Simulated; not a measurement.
# Ca3SiO: from the listed structure to its properties, part 3 of 4

The task, for Ca3SiO: find the equilibrium cell, see whether it has a gap, which orbitals make up the states near it and how charge is shared and get the carriers' masses.

DFT PBE, scalar-relativistic, plane waves, PAW. Earlier steps stand in the parts before.

## 4. A run with other settings

input.yaml reads:

```yaml
crystal:
  lattice:
    - [-3.3329535687, 4.7139032977, 3.3468926528]
    - [3.3329535687, -4.7139032977, 3.3468926528]
    - [3.3329535687, 4.7139032977, -3.3468926528]
  atoms:
    - { symbol: Ca, position: [0.7068607062, 0.4568607062, 0.25] }
    - { symbol: Ca, position: [0.2931392938, 0.5431392938, 0.75] }
    - { symbol: Ca, position: [0.7720635098, 0.0, 0.2720635098] }
    - { symbol: Ca, position: [0.2279364902, 0.5, 0.2279364902] }
    - { symbol: Ca, position: [0.2279364902, 0.0, 0.7279364902] }
    - { symbol: Ca, position: [0.7720635098, 0.5, 0.7720635098] }
    - { symbol: Si, position: [0.7512576942, 0.0012576942, 0.75] }
    - { symbol: Si, position: [0.2487423058, 0.9987423058, 0.25] }
    - { symbol: O, position: [0.0, 0.5, 0.5] }
    - { symbol: O, position: [0.5, 0.5, 0.0] }
basis:
  ecutwfc: 420
  ecutrho_ratio: 2
kpoints:
  mp_grid: { grid: [8, 8, 8] }
hamiltonian:
  xc: pbe
scf:
  occupations: { method: gaussian, width: 0.01 }
  max_iter: 75
output:
  forces: true
  eigenvalues: true
  stress: true
```

Launch:

```sh
> dft run input.yaml --threads 2 --pin off --max-ram 5120MiB --backend cpu --events-out ev --progress --plain --runs-dir out
```

The program printed, shortened:

```text
Warning: basis.ecutrho_ratio = 2 (ecutrho = 840 eV) is below the records' recommended 1680 eV
settings of this run that can trade accuracy for cost: basis.ecutrho_ratio < 4. Do not mix this run's numbers with those of runs without the same settings; the input reference describes each key
Warning: RAYON_NUM_THREADS=2 ignored (pool sized by the plan → 2); use --threads N
[...]
Pseudopotentials: kind: paw
Pseudopotential: Ca, paw, valence charge 10, recommended cutoff 420 eV (normal), Ca.paw
[...]
  atom   7  Si     0.00000000     0.00000000     0.00323535
  atom   8  Si     0.00000000     0.00000000    -0.00323535
[...]
--- Stress (GPa, compression-positive) ---
        0.103409       0.000000       0.000000
        0.000000       0.129718       0.000000
        0.000000       0.000000       0.141440
  P = ⅓ Tr σ = 0.1249 GPa (1.249 kbar)
--- Band table (eV; the first three rows and the last of 95) ---
[...]
settings of this run that can trade accuracy for cost: basis.ecutrho_ratio < 4. Do not mix this run's numbers with those of runs without the same settings; the input reference describes each key
```

Run time: 54 s. Hardware: 2 threads of Arm Neoverse V1, shared host; peak memory 0.99 GiB.

## 5. Checking the result

The run converged and reported no error, with warnings (cutoff below recommended). Its log warns: «basis.ecutrho_ratio = 2 (ecutrho = 840 eV) is below the records' recommended 1680 eV»

In the input, basis.ecutrho_ratio is 2. The grid or cutoff for the density and potential is too coarse for the wavefunction basis: a density holds Fourier components up to twice the waves' wavevector.

The way back: delete basis.ecutrho_ratio (the default then holds).

```tsv
run	ending	energy change	pressure (GPa)	gap (eV)	force (eV/Å)	cycles	time
step 3	converged	0	0.0	0.13	0.00	-	3 min
altered	converged	-1.2 meV/atom	0.1	0.13	0.00	7	54 s
```

Changing the numerical grids moves the energy by -1.2 meV/atom. The log warns that the cutoff is under what these potentials recommend, so the shift holds truncation error.

## 6. Bands, states and charges

input.yaml reads:

```yaml
crystal:
  lattice:
    - [-3.3329535687, 4.7139032977, 3.3468926528]
    - [3.3329535687, -4.7139032977, 3.3468926528]
    - [3.3329535687, 4.7139032977, -3.3468926528]
  atoms:
    - { symbol: Ca, position: [0.7068607062, 0.4568607062, 0.25] }
    - { symbol: Ca, position: [0.2931392938, 0.5431392938, 0.75] }
    - { symbol: Ca, position: [0.7720635098, 0.0, 0.2720635098] }
    - { symbol: Ca, position: [0.2279364902, 0.5, 0.2279364902] }
    - { symbol: Ca, position: [0.2279364902, 0.0, 0.7279364902] }
    - { symbol: Ca, position: [0.7720635098, 0.5, 0.7720635098] }
    - { symbol: Si, position: [0.7512576942, 0.0012576942, 0.75] }
    - { symbol: Si, position: [0.2487423058, 0.9987423058, 0.25] }
    - { symbol: O, position: [0.0, 0.5, 0.5] }
    - { symbol: O, position: [0.5, 0.5, 0.0] }
basis:
  ecutwfc: 420
kpoints:
  mp_grid: { grid: [8, 8, 8] }
  band_path:
    path:
      - [[0.0, 0.0, 0.0], [0.5, -0.5, 0.5], [0.37497904, -0.37497904, 0.62502096]]
      - [[-0.37497904, 0.37497904, 0.37497904], [0.0, 0.0, 0.0], [0.3760266, 0.3760266, -0.3760266]]
      - [[0.6239734, -0.3760266, 0.3760266], [0.5, -0.5, 0.5]]
      - [[0.0, 0.0, 0.0], [0.0, 0.5, 0.0], [0.25, 0.25, 0.25], [0.5, 0.0, 0.0], [0.0, 0.0, 0.0], [0.0, 0.0, 0.5], [0.25, 0.25, 0.25]]
    npoints: 14
hamiltonian:
  xc: pbe
scf:
  occupations: { method: gaussian, width: 0.01 }
  n_extra_bands: 25
output:
  forces: true
  stress: true
  eigenvalues: true
  populations: true
  dos: { projected: true, de: 0.02, nscf_kmesh: { grid: [12, 12, 12] } }
  bader: true
  write_density: true
  write_potential: true
  elf: true
  volumetric_format: npy
```

Launch:

```sh
> dft run input.yaml --threads 2 --pin off --max-ram 5120MiB --backend cpu --events-out ev --progress --plain --runs-dir out
```

The program printed:

```text
Warning: RAYON_NUM_THREADS=2 ignored (pool sized by the plan → 2); use --threads N
scf.n_extra_bands = 25 over 40 filled bands (N_el = 80.0): the run solves 65 bands
[... 10 set-up lines as earlier in the session ...]
Crystal: 10 atoms, lattice volume = 210.335 Å³
Basis set: ecut = 420 eV, 4111 PW (Γ), exchange–correlation on 90×90×90 points (8 copies of the dense FFT grid, shifted against one another)
Bands: 65, of which v1, the nominal top of the filled ones, is band 40 counted from 1 (39 counted from 0)
[... 2 set-up lines as earlier in the session ...]
k-points: 95 of 512
[... 10 set-up lines as earlier in the session ...]
SCF iter   1: F=—  HF=-13317.458055 eV  |F-HF|=—  |Δ(HF+E_count)|=         —  Δρ=8.48e-4  dr2=1.16e-3  ethr=1.77e-3  ⟨swp⟩=7.0  Hψ=29564  notcnv=0  defer=821
preconditioner: auto → Resta (q_TF=auto, 2.322 Å⁻¹)  ε∞=4.8  [insulator: Δε(μ)=0.128 eV  Ē_g=6.949 eV  σ=0.010 eV  W_gap=1.00  n_scr=58 (ndim 8)  ℏωp=13.5 eV  f_vac=0.000  D(μ)=0.00/eV (n_scr^D=0)  ε∞_Penn≈4.8]
SCF iter   2: F=—  HF=-13317.460330 eV  |F-HF|=—  |Δ(HF+E_count)|=   2.28e-3  Δρ=5.85e-4  dr2=8.52e-4  ethr=1.46e-6  ⟨swp⟩=2.6  Hψ=11731  notcnv=0  defer=1756
SCF iter   3: F=—  HF=-13317.460639 eV  |F-HF|=—  |Δ(HF+E_count)|=   3.09e-4  Δρ=5.17e-4  dr2=3.79e-4  ethr=1.07e-6  ⟨swp⟩=2.0  Hψ=6415  notcnv=0  defer=1756
SCF iter   4: F=—  HF=-13317.460644 eV  |F-HF|=—  |Δ(HF+E_count)|=   4.90e-6  Δρ=1.73e-4  dr2=6.72e-5  ethr=4.74e-7  ⟨swp⟩=2.0  Hψ=5768  notcnv=0  defer=1756
SCF iter   5: F=—  HF=-13317.460410 eV  |F-HF|=—  |Δ(HF+E_count)|=   2.34e-4  Δρ=7.32e-5  dr2=1.21e-5  ethr=8.40e-8  ⟨swp⟩=2.0  Hψ=5571  notcnv=0  defer=1756
SCF iter   6: F=—  HF=-13317.460408 eV  |F-HF|=—  |Δ(HF+E_count)|=   1.89e-6  Δρ=1.43e-5  dr2=5.90e-7  ethr=1.51e-8  ⟨swp⟩=2.0  Hψ=5380  notcnv=0  defer=1756
SCF iter   7: F=-13317.460408 eV  HF=-13317.460408 eV  |F-HF|=8.28e-8  |Δ(HF+E_count)|=   1.03e-7  Δρ=5.92e-6  dr2=9.80e-8  ethr=1.25e-10  ⟨swp⟩=15.5  Hψ=45719  notcnv=0
SCF 1 converged in 7 iterations: F = -13317.460408 eV  dr2 = 9.80e-8
NSCF: frozen V_eff on 158 k-points
NSCF: frozen V_eff on 280 k-points
SCF converged after 7 iterations
Free energy (F): -13317.460408 eV
Harris-Foulkes:  -13317.460408 eV  (|F-HF|=8.28e-8)
Internal energy: -13317.460408 eV  (E = F + TS)
E sigma→0 (E₀):  -13317.460408 eV
Fermi energy:    8.393779 eV
--- Per-component energies (eV) ---
  E_band       = -798.514458
  E_kinetic    = 2104.050144
  E_local      = -5526.408014  (includes V_loc(G=0)·N_el)
  E_nonlocal   = 528.417860
  E_hartree    = 1936.664162
  E_xc         = -1085.736816
  E_vxc        = -1314.870875  (∫ρ·V_xc dr)
  E_paw        = -6491.287125  (= ΣΔE_a)
  E_vpaw       = -463.031349  (= ΣTr[D̂ρ^β])
  E_aug_tail   = 0.004834  (compensation charges beyond the density's cutoff)
  E_ewald      = -4783.165452
  E_smearing   = -0.000000  (= −TS)
  E_closure    = -0.000000  (closes the sum)
  Σ components = -13317.460408   (vs F -13317.460408, Δ=0.00e0)
--- Forces (eV/Å), atoms counted from 1 ---
  atom   1  Ca     0.00000000     0.00000000     0.00150758
  atom   2  Ca     0.00000000     0.00000000    -0.00150758
  atom   3  Ca     0.00000000    -0.00029071     0.00000000
  atom   4  Ca    -0.00000000     0.00029071    -0.00000000
  atom   5  Ca     0.00000000     0.00029071     0.00000000
  atom   6  Ca     0.00000000    -0.00029071    -0.00000000
  atom   7  Si     0.00000000     0.00000000     0.00324013
  atom   8  Si     0.00000000     0.00000000    -0.00324013
  atom   9  O      0.00000000     0.00000000    -0.00000000
  atom  10  O      0.00000000     0.00000000     0.00000000
  max |Σ_I F_I| component: 8.67e-19 eV/Å
--- Stress (GPa, compression-positive) ---
       -0.004666       0.000000       0.000000
        0.000000       0.021103       0.000000
        0.000000       0.000000       0.030819
  P = ⅓ Tr σ = 0.0158 GPa (0.158 kbar)
--- Band table (eV; the first three rows and the last of 95) ---
  k-point 0: bands = ["-32.8222", "-32.7559", "-32.7513", "-32.7403", "-32.7202", "-32.7116", "-14.7807", "-14.0830", "-14.0617", "-14.0548", "-14.0027", "-14.0006", "-13.9951", "-13.7789", "-13.7721", "-13.7580", "-13.6531", "-13.6381", "-13.6366", "-13.6339", "-13.6290", "-13.6289", "-13.6247", "-13.6218", "-10.5009", "-9.3982", "1.0538", "1.9357", "3.0244", "3.0514", "3.0582", "4.2823", "4.2925", "4.3062", "6.9452", "6.9500", "6.9595", "8.2785", "8.3123", "8.3279", "8.4599", "8.4609", "9.2995", "9.3352", "9.3904", "9.5127", "9.5157", "9.5414", "10.3376", "11.3546", "11.4666", "11.4700", "12.0059", "12.0658", "12.0853", "12.1924", "12.5202", "12.6415", "12.9027", "12.9733", "13.1219", "13.8613", "13.9373", "13.9949", "14.0312"]
  k-point 1: bands = ["-32.8195", "-32.7546", "-32.7532", "-32.7401", "-32.7216", "-32.7128", "-14.7522", "-14.0753", "-14.0679", "-14.0472", "-13.9957", "-13.9906", "-13.9887", "-13.7815", "-13.7707", "-13.7641", "-13.6783", "-13.6460", "-13.6448", "-13.6443", "-13.6384", "-13.6328", "-13.6302", "-13.6265", "-10.4492", "-9.4343", "1.1030", "1.9345", "3.0694", "3.0903", "3.0982", "4.2325", "4.2520", "4.2572", "6.8499", "6.9248", "6.9317", "7.8502", "7.8881", "7.9028", "8.8743", "8.9005", "9.4202", "9.4751", "9.5667", "9.6264", "9.6571", "9.6681", "10.7034", "11.2989", "11.4074", "11.5307", "11.9794", "12.0754", "12.1705", "12.2062", "12.5093", "12.5997", "12.9445", "13.0120", "13.1837", "13.6197", "13.8140", "13.9059", "13.9713"]
  k-point 2: bands = ["-32.8115", "-32.7600", "-32.7507", "-32.7379", "-32.7255", "-32.7163", "-14.6697", "-14.1344", "-14.0254", "-14.0147", "-13.9775", "-13.9682", "-13.9623", "-13.7993", "-13.7820", "-13.7570", "-13.7569", "-13.6908", "-13.6829", "-13.6616", "-13.6418", "-13.6373", "-13.6329", "-13.6300", "-10.3087", "-9.5386", "1.2407", "1.9079", "3.1994", "3.2104", "3.2217", "4.0874", "4.1008", "4.1504", "6.6256", "6.8865", "6.8951", "7.2039", "7.4742", "7.4949", "9.2225", "9.2816", "9.7284", "9.8680", "9.9056", "9.9180", "9.9799", "10.0038", "11.1465", "11.2245", "11.3055", "11.5946", "11.9507", "12.0965", "12.2567", "12.4489", "12.5147", "12.5291", "13.0430", "13.0946", "13.1242", "13.3240", "13.5371", "13.6711", "13.7594"]
  k-point 94: bands = ["-32.7907", "-32.7567", "-32.7521", "-32.7417", "-32.7416", "-32.7195", "-14.4757", "-14.0915", "-14.0089", "-14.0083", "-13.9743", "-13.8772", "-13.8474", "-13.8212", "-13.8149", "-13.8041", "-13.7988", "-13.7969", "-13.7952", "-13.7823", "-13.6834", "-13.6724", "-13.6368", "-13.6250", "-10.0717", "-9.7000", "1.5548", "1.9480", "3.0932", "3.1355", "3.4902", "4.0402", "4.1779", "4.1942", "5.3981", "6.2961", "6.3196", "7.4767", "7.4897", "7.5137", "9.5783", "9.8004", "9.9367", "10.2675", "10.4387", "10.5638", "10.9851", "11.0861", "11.2376", "11.3631", "11.3802", "11.6753", "11.7415", "11.8269", "11.8341", "11.8469", "12.4454", "12.7976", "12.8311", "12.8800", "12.9006", "12.9986", "13.3862", "13.4348", "13.6488"]
--- Löwdin populations: 10 sites ---
  site symbol       q [e]
     0     Ca      8.4979
     1     Ca      8.4979
     2     Ca      8.4936
     3     Ca      8.4936
     4     Ca      8.4936
     5     Ca      8.4936
     6     Si      6.0872
     7     Si      6.0872
     8      O      7.3659
     9      O      7.3659
  spilling = 0.026550 (of n_electrons = 80.000000)
--- Bader charges: 10 sites ---
  site symbol  charge [e]  shift [e]
     0     Ca      1.3069     0.0003
     1     Ca      1.3069     0.0003
     2     Ca      1.3113     0.0003
     3     Ca      1.3113     0.0003
     4     Ca      1.3113     0.0003
     5     Ca      1.3113     0.0003
     6     Si     -2.4164     0.0000
     7     Si     -2.4164     0.0000
     8      O     -1.5131     0.0008
     9      O     -1.5131     0.0008
  estimated error of the sums over rays = 7.3e-4 e
```

Run time: 3.5 min. Hardware: 2 threads of Arm Neoverse V1, shared host; peak memory 2.1 GiB.

Site by site:

```tsv
atom	Löwdin electrons	Bader charge (e)	Bader volume (Å³)
Ca1	8.50	+1.31	14.6
Ca2	8.50	+1.31	14.6
Ca3	8.49	+1.31	14.6
Ca4	8.49	+1.31	14.6
Ca5	8.49	+1.31	14.6
Ca6	8.49	+1.31	14.6
Si7	6.09	-2.42	46.0
Si8	6.09	-2.42	46.0
O9	7.37	-1.51	15.4
O10	7.37	-1.51	15.4
```

The Löwdin counts miss 2.12 of the 80 electrons, which the atomic orbitals do not span, so they are no charges.

From bands.tsv, the levels nearest the gap at the path's corners, in eV from the valence-band top:

```
point  band 37  band 38  band 39  band 40  band 41  band 42  band 43  band 44
    Γ    -1.37    -0.05    -0.01     0.00     0.13     0.13     0.97     1.01
    X    -2.01    -0.85    -0.84    -0.81     1.25     1.47     1.61     1.94
   F0    -1.90    -1.15    -0.94    -0.82     1.45     1.65     1.82     1.94
   Σ0    -1.90    -1.15    -0.94    -0.82     1.45     1.65     1.82     1.94
    Γ    -1.37    -0.05    -0.01     0.00     0.13     0.13     0.97     1.01
   Λ0    -1.88    -1.14    -0.97    -0.82     1.52     1.62     1.72     1.74
   G0    -1.88    -1.14    -0.97    -0.82     1.52     1.62     1.72     1.74
    X    -2.01    -0.85    -0.84    -0.81     1.25     1.47     1.61     1.94
    Γ    -1.37    -0.05    -0.01     0.00     0.13     0.13     0.97     1.01
    R    -2.01    -0.93    -0.77    -0.76     1.23     1.56     1.74     1.98
    W    -1.50    -1.50    -0.84    -0.84     1.69     1.69     1.75     1.75
    S    -1.36    -1.34    -1.32    -1.31     1.42     1.45     1.51     1.53
    Γ    -1.37    -0.05    -0.01     0.00     0.13     0.13     0.97     1.01
    T    -1.34    -1.34    -1.33    -1.33     1.48     1.48     1.57     1.57
    W    -1.50    -1.50    -0.84    -0.84     1.69     1.69     1.75     1.75
```

Highest filled and lowest empty level along the path:

```
distance (1/Å)  highest filled (eV)  lowest empty (eV)
          0.00                 0.00               0.13
          0.19                -0.24               0.28
          0.38                -0.57               0.69
          0.57                -0.76               1.16
          0.70                -0.82               1.25
          0.77                -0.84               1.28
          0.83                -0.84               1.35
          0.90                -0.82               1.45
          1.05                -0.74               1.34
          1.26                -0.52               0.78
          1.46                -0.18               0.37
          1.66                -0.04               0.20
          1.86                -0.36               0.52
          2.06                -0.65               1.01
          2.26                -0.80               1.61
          2.35                -0.83               1.46
          2.41                -0.84               1.35
          2.48                -0.85               1.28
          2.55                -0.81               1.25
          2.69                -0.17               0.22
          2.88                -0.49               0.57
          3.07                -0.71               1.05
          3.24                -0.77               1.24
          3.33                -0.78               1.30
          3.43                -0.80               1.44
          3.52                -0.83               1.64
          3.65                -0.80               1.59
          3.78                -0.88               1.44
          3.92                -1.12               1.39
          4.06                -1.28               1.37
          4.22                -1.03               1.06
          4.39                -0.63               0.71
          4.55                -0.05               0.21
          4.72                -0.36               0.49
          4.88                -0.83               0.90
          5.05                -1.17               1.25
          5.20                -1.28               1.48
          5.34                -1.05               1.49
          5.47                -0.90               1.58
          5.61                -0.84               1.69
```

Counts of states by energy window (eV from the valence-band top), total and by projection:

```csv
from,to,total,Ca 4s,Si 3s,Si 3p,O 2p
-7,-6,3.67,0.65,2.83,0.01,0.05
-6,-5,2.84,0.24,0.05,0.04,2.33
-5,-4,9.14,0.30,0.11,0.09,8.06
-4,-3,0.02,0.00,0.00,0.00,0.02
-3,-2,2.52,0.56,0.04,1.53,0.12
-2,-1,6.33,0.68,0.08,4.62,0.19
-1,0,3.15,0.11,0.01,2.42,0.02
0,1,0.73,0.25,0.01,0.05,0.00
1,2,9.38,1.67,0.07,0.30,0.12
2,3,10.17,1.01,0.18,0.26,0.11
3,4,10.55,0.90,0.20,0.26,0.09
```

Below -7 eV lie 52 or so more states.

The maps below are laid out on this run's own conventional cell (a, b, c = 6.666, 9.428, 6.694 Å).

Density in a lattice plane of the grid's cell (edges 9.43 and 6.69 Å, at 0.000 of the third edge), which holds Ca and Si and O.

Ten even steps from '0' (0.05 e/Å³) to '9' (7.61 e/Å³):
```
000000000000000000000000
000000000000000000000000
000000000000000000000000
000000000000000000000000
000000000000000001210000
420001110002420015851002
951015751015951015751015
420015851002420001110002
000001210000000000000000
000000000000000000000000
000000000000000000000000
000000000000000000000000
000000000000000000000000
000000000000000000000000
```
Columns run along the first of these edges and rows up along the second, over one cell in 24 and 14 even steps from the bottom left corner. Atoms in the plane (fractional): Ca at (0.25, 0.46), Ca at (0.75, 0.54), Si at (0.75, 0.00), Si at (0.25, 1.00), O at (0.50, 0.50), O at (0.00, 0.50).

ELF in the same plane.

Values, 8 rows by 12 columns:
```
0.14 0.54 0.82 0.75 0.82 0.54 0.14 0.63 0.82 0.75 0.82 0.63
0.05 0.09 0.59 0.71 0.59 0.09 0.05 0.15 0.30 0.22 0.30 0.15
0.76 0.47 0.04 0.22 0.04 0.47 0.76 0.43 0.44 0.85 0.45 0.42
0.21 0.78 0.63 0.81 0.63 0.78 0.21 0.78 0.63 0.81 0.63 0.78
0.76 0.42 0.45 0.85 0.44 0.43 0.76 0.47 0.04 0.22 0.04 0.47
0.05 0.15 0.30 0.22 0.30 0.15 0.05 0.09 0.59 0.71 0.59 0.09
0.14 0.63 0.82 0.75 0.82 0.63 0.14 0.54 0.82 0.75 0.82 0.54
0.31 0.70 0.72 0.54 0.72 0.70 0.31 0.70 0.72 0.54 0.72 0.70
```
Columns run along the first of these edges and rows up along the second, over one cell in 12 and 8 even steps from the bottom left corner. Atoms in the plane (fractional): Ca at (0.25, 0.46), Ca at (0.75, 0.54), Si at (0.75, 0.00), Si at (0.25, 1.00), O at (0.50, 0.50), O at (0.00, 0.50).

Both are smooth fields of the valence electrons: close to the nuclei they are not physical.

Outside the cores ELF peaks at 0.83 beside Si, off the lines to its neighbours, 1.2 Å from Si; 0.83 in the shell around O, 0.6 Å from O; 0.82 in the shell around Si, 1.1 Å from Si.

[end of part 3 of 4]
